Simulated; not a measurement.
# MoCl+ (quintet): one geometry, many settings

What do other methods and options give for MoCl+ (quintet) at this geometry, and how long do they take?

Method: the settings change from run to run; program: unnamed code, Gaussian basis.

21 further runs of the same task are left out: 8 for a known fault of the program, 5 that didn't finish, 8 set aside as unsound or not needed.

**1. The system**

The geometry is a PBE0/def2-TZVP stationary point (not a proven minimum) of the parent state, kept for this charge and spin. No spin-orbit coupling is included. Elements past krypton take def2 core potentials.

2 atoms, charge 1, spin multiplicity 5.

Atoms are counted from 1 here; the program's logs count them from 0.

Bond lengths: Mo1–Cl2 2.281 Å.

**2. MP2 on UHF/def2-SVP**

Contents of in.yaml:

```yaml
crystal:
  periodic: [false, false, false]
  atoms:
    - {symbol: Mo, position_ang: [0.000000, 0.000000, 0.000000]}
    - {symbol: Cl, position_ang: [0.000000, 0.000000, 2.280600]}
basis:
  gaussian: {orbitals: def2-SVP, point_charges: [{charge: 0.50, position_ang: [3.972, -0.877, 0.500]}]}
total_charge: 1
magnetization: {spin_polarized: true, initial_magnetization: 4}
correlation: {method: mp2, electrons: outside_noble_gas}
```

Started as:

```bash
> dft run in.yaml --threads 1 --pin off --events-out ev --progress --plain --max-ram 2393MiB
```

Log:

```text
Functional definition: HF
  name "HF"
  cite "Fock, Z. Phys. 61, 126 (1930) doi:10.1007/BF01340294"
  parent pbe
  exchange = exact_x
  correlation = 0
485 factors; integrals over basis functions are off by at most 1.0e-3 eV
mean field evaluation 1: about -14326.3188 eV, gradient 1.9e1 eV
mean field evaluation 2: about -14326.4171 eV, gradient 1.9e1 eV
mean field evaluation 4: about -14328.8865 eV, gradient 3.1e0 eV
mean field evaluation 8: about -14329.2913 eV, gradient 7.3e-1 eV
mean field evaluation 16: about -14329.4757 eV, gradient 2.1e-1 eV
mean field evaluation 32: about -14329.7336 eV, gradient 1.9e-3 eV
mean field evaluation 64: about -14329.7122 eV, gradient 1.9e0 eV
mean field evaluation 96: about -14329.7035 eV, gradient 2.8e-1 eV
mean field evaluation 128: about -14327.6405 eV, gradient 1.9e1 eV
mean field evaluation 160: about -14329.4774 eV, gradient 2.8e-2 eV
mean field -14329.73361217 eV, -526.6079972050 hartree, gradient 2.1e-6 eV, S^2 6.026154; 14 other end points of the search recorded, 0 dependent functions left out
9 core orbitals not correlated: weight in the atoms' cores, before any rotation towards them, 0.998 or more for the frozen orbitals, at most 0.001 for the correlated occupied ones
reference -14329.73361217 eV, -526.6079972050 hartree; 8, 4 occupied and 32, 36 virtual orbitals, 485 factors
second order -5.08051788 eV of doubles, -0.00000000 eV of singles
Total energy: -14334.81413005 eV, -526.7947027933 hartree
```

Wall time 2.4 s (1 thread of Arm Neoverse V1, shared host).

From the report: ⟨S²⟩ of the determinant 6.026 (pure quintet: 6.00).

**3. CCSD(T) on UHF/def2-SVP**

Contents of in.yaml:

```yaml
crystal:
  periodic: [false, false, false]
  atoms:
    - {symbol: Mo, position_ang: [0.000000, 0.000000, 0.000000]}
    - {symbol: Cl, position_ang: [0.000000, 0.000000, 2.280600]}
basis:
  gaussian: {orbitals: def2-SVP}
total_charge: 1
magnetization: {spin_polarized: true, initial_magnetization: 4}
correlation: {method: ccsd_t, electrons: valence}
scf: {lower_state_search: off}
output: {forces: true}
```

Launched as before.

Log, cut to the lines that bear on the results:

```text
Functional definition: HF
  name "HF"
  cite "Fock, Z. Phys. 61, 126 (1930) doi:10.1007/BF01340294"
  parent pbe
[...]
485 factors; integrals over basis functions are off by at most 1.0e-3 eV
[...]
mean field -14331.48873015 eV, -526.6724966009 hartree, gradient 1.7e-6 eV, S^2 6.025679; 2 other end points of the search recorded, 0 dependent functions left out
5 core orbitals not correlated: weight in the atoms' cores, before any rotation towards them, 1.000 or more for the frozen orbitals, at most 0.000 for the correlated occupied ones
reference -14331.48873015 eV, -526.6724966009 hartree; 12, 8 occupied and 32, 36 virtual orbitals, 485 factors
second order -8.83692167 eV of doubles, -0.00000000 eV of singles
cycle   1  -9.07654664 eV  change   -2.4e-1 eV  update   8.8e-2
[...]
cycle  18  -9.34605529 eV  change   -1.2e-7 eV  update   9.7e-8
perturbative correction -0.27070132 eV, -0.0099480901 hartree
[...]
Total energy: -14341.10548676 eV, -527.0259058881 hartree
Atom 0 at     0.000000     0.000000     0.000000 Å, force    -0.000000    -0.000000     0.325785 eV/Å
Atom 1 at     0.000000     0.000000     2.280600 Å, force     0.000000     0.000000    -0.325785 eV/Å
Dipole moment:    -0.000000    -0.000000    -1.215008 e Å
Checks for a lower state left out: starts, cluster_reference, orbital_swaps, neighbouring_geometries, increment
```

Wall time 12 s (1 thread of Arm Neoverse V1, shared host).

From the report: ⟨S²⟩ of the determinant 6.026 (pure quintet: 6.00); correlation -9.6168 eV; T1 0.021; largest double amplitude 0.03.

**4. BCCD on UHF/def2-SVP**

Changes to in.yaml since step 3:

```diff
@@ -9,4 +9,2 @@
 magnetization: {spin_polarized: true, initial_magnetization: 4}
-correlation: {method: ccsd_t, electrons: valence}
-scf: {lower_state_search: off}
-output: {forces: true}
+correlation: {method: bccd, electrons: outside_noble_gas}
```

Launched as before.

Log, cut to the lines that bear on the results:

```text
Functional definition: HF
  name "HF"
  cite "Fock, Z. Phys. 61, 126 (1930) doi:10.1007/BF01340294"
  parent pbe
[...]
485 factors; integrals over basis functions are off by at most 1.0e-3 eV
[...]
mean field -14331.48873015 eV, -526.6724966009 hartree, gradient 1.7e-6 eV, S^2 6.025679; 17 other end points of the search recorded, 0 dependent functions left out
determinant -14331.48873015 eV, -526.6724966009 hartree, with singles and doubles -14337.06792789 eV, -526.8775283363 hartree
determinant -14331.17341657 eV, -526.6609090409 hartree, with singles and doubles -14336.91229993 eV, -526.8718091144 hartree
determinant -14330.54985163 eV, -526.6379934519 hartree, with singles and doubles -14336.13023131 eV, -526.8430686227 hartree
determinant -14328.24416670 eV, -526.5532610936 hartree, with singles and doubles -14334.09820464 eV, -526.7683930197 hartree
determinant -14328.01480506 eV, -526.5448322086 hartree, with singles and doubles -14333.30268815 eV, -526.7391583278 hartree
determinant -14331.48873015 eV, -526.6724966009 hartree, with singles and doubles -14337.07068690 eV, -526.8776297281 hartree
determinant -14331.17341657 eV, -526.6609090409 hartree, with singles and doubles -14336.91894561 eV, -526.8720533384 hartree
9 core orbitals not correlated: weight in the atoms' cores, before any rotation towards them, 0.998 or more for the frozen orbitals, at most 0.001 for the correlated occupied ones
reference -14331.48873015 eV, -526.6724966009 hartree; 8, 4 occupied and 32, 36 virtual orbitals, 485 factors
second order -5.06312999 eV of doubles, -0.00000000 eV of singles
cycle   1  -5.55199463 eV  change    3.0e-2 eV  update   1.8e-2
[...]
cycle  10  -5.55443515 eV  change    1.6e-6 eV  update   8.1e-6
Total energy: -14337.04316530 eV, -526.8766183278 hartree
```

Wall time 12 s (1 thread of Arm Neoverse V1, shared host).

From the report: ⟨S²⟩ of the determinant 6.026 (pure quintet: 6.00); correlation -5.5544 eV; largest double amplitude 0.04.

**5. The runs in one table**

```
                                      level         correlated  functions  energy (eV)   time
MP2 on UHF/def2-SVP (beside a point charge)  outside noble gas         49  -14334.8141  2.4 s
                    CCSD(T) on UHF/def2-SVP            valence         49  -14341.1055   12 s
                       BCCD on UHF/def2-SVP  outside noble gas         49  -14337.0432   12 s
```

**6. Summary of results**

| quantity | value |
| --- | --- |
| runs | 3 |
| quickest | MP2 on UHF/def2-SVP (beside a point charge), 2.4 s |
| slowest | BCCD on UHF/def2-SVP, 12 s |

**Reading.** Total energies in different bases, with other cores or another treatment of relativity can't be set against each other. BCCD on UHF/def2-SVP took 5 times as long as MP2 on UHF/def2-SVP (beside a point charge); the jobs differ in more than the method.
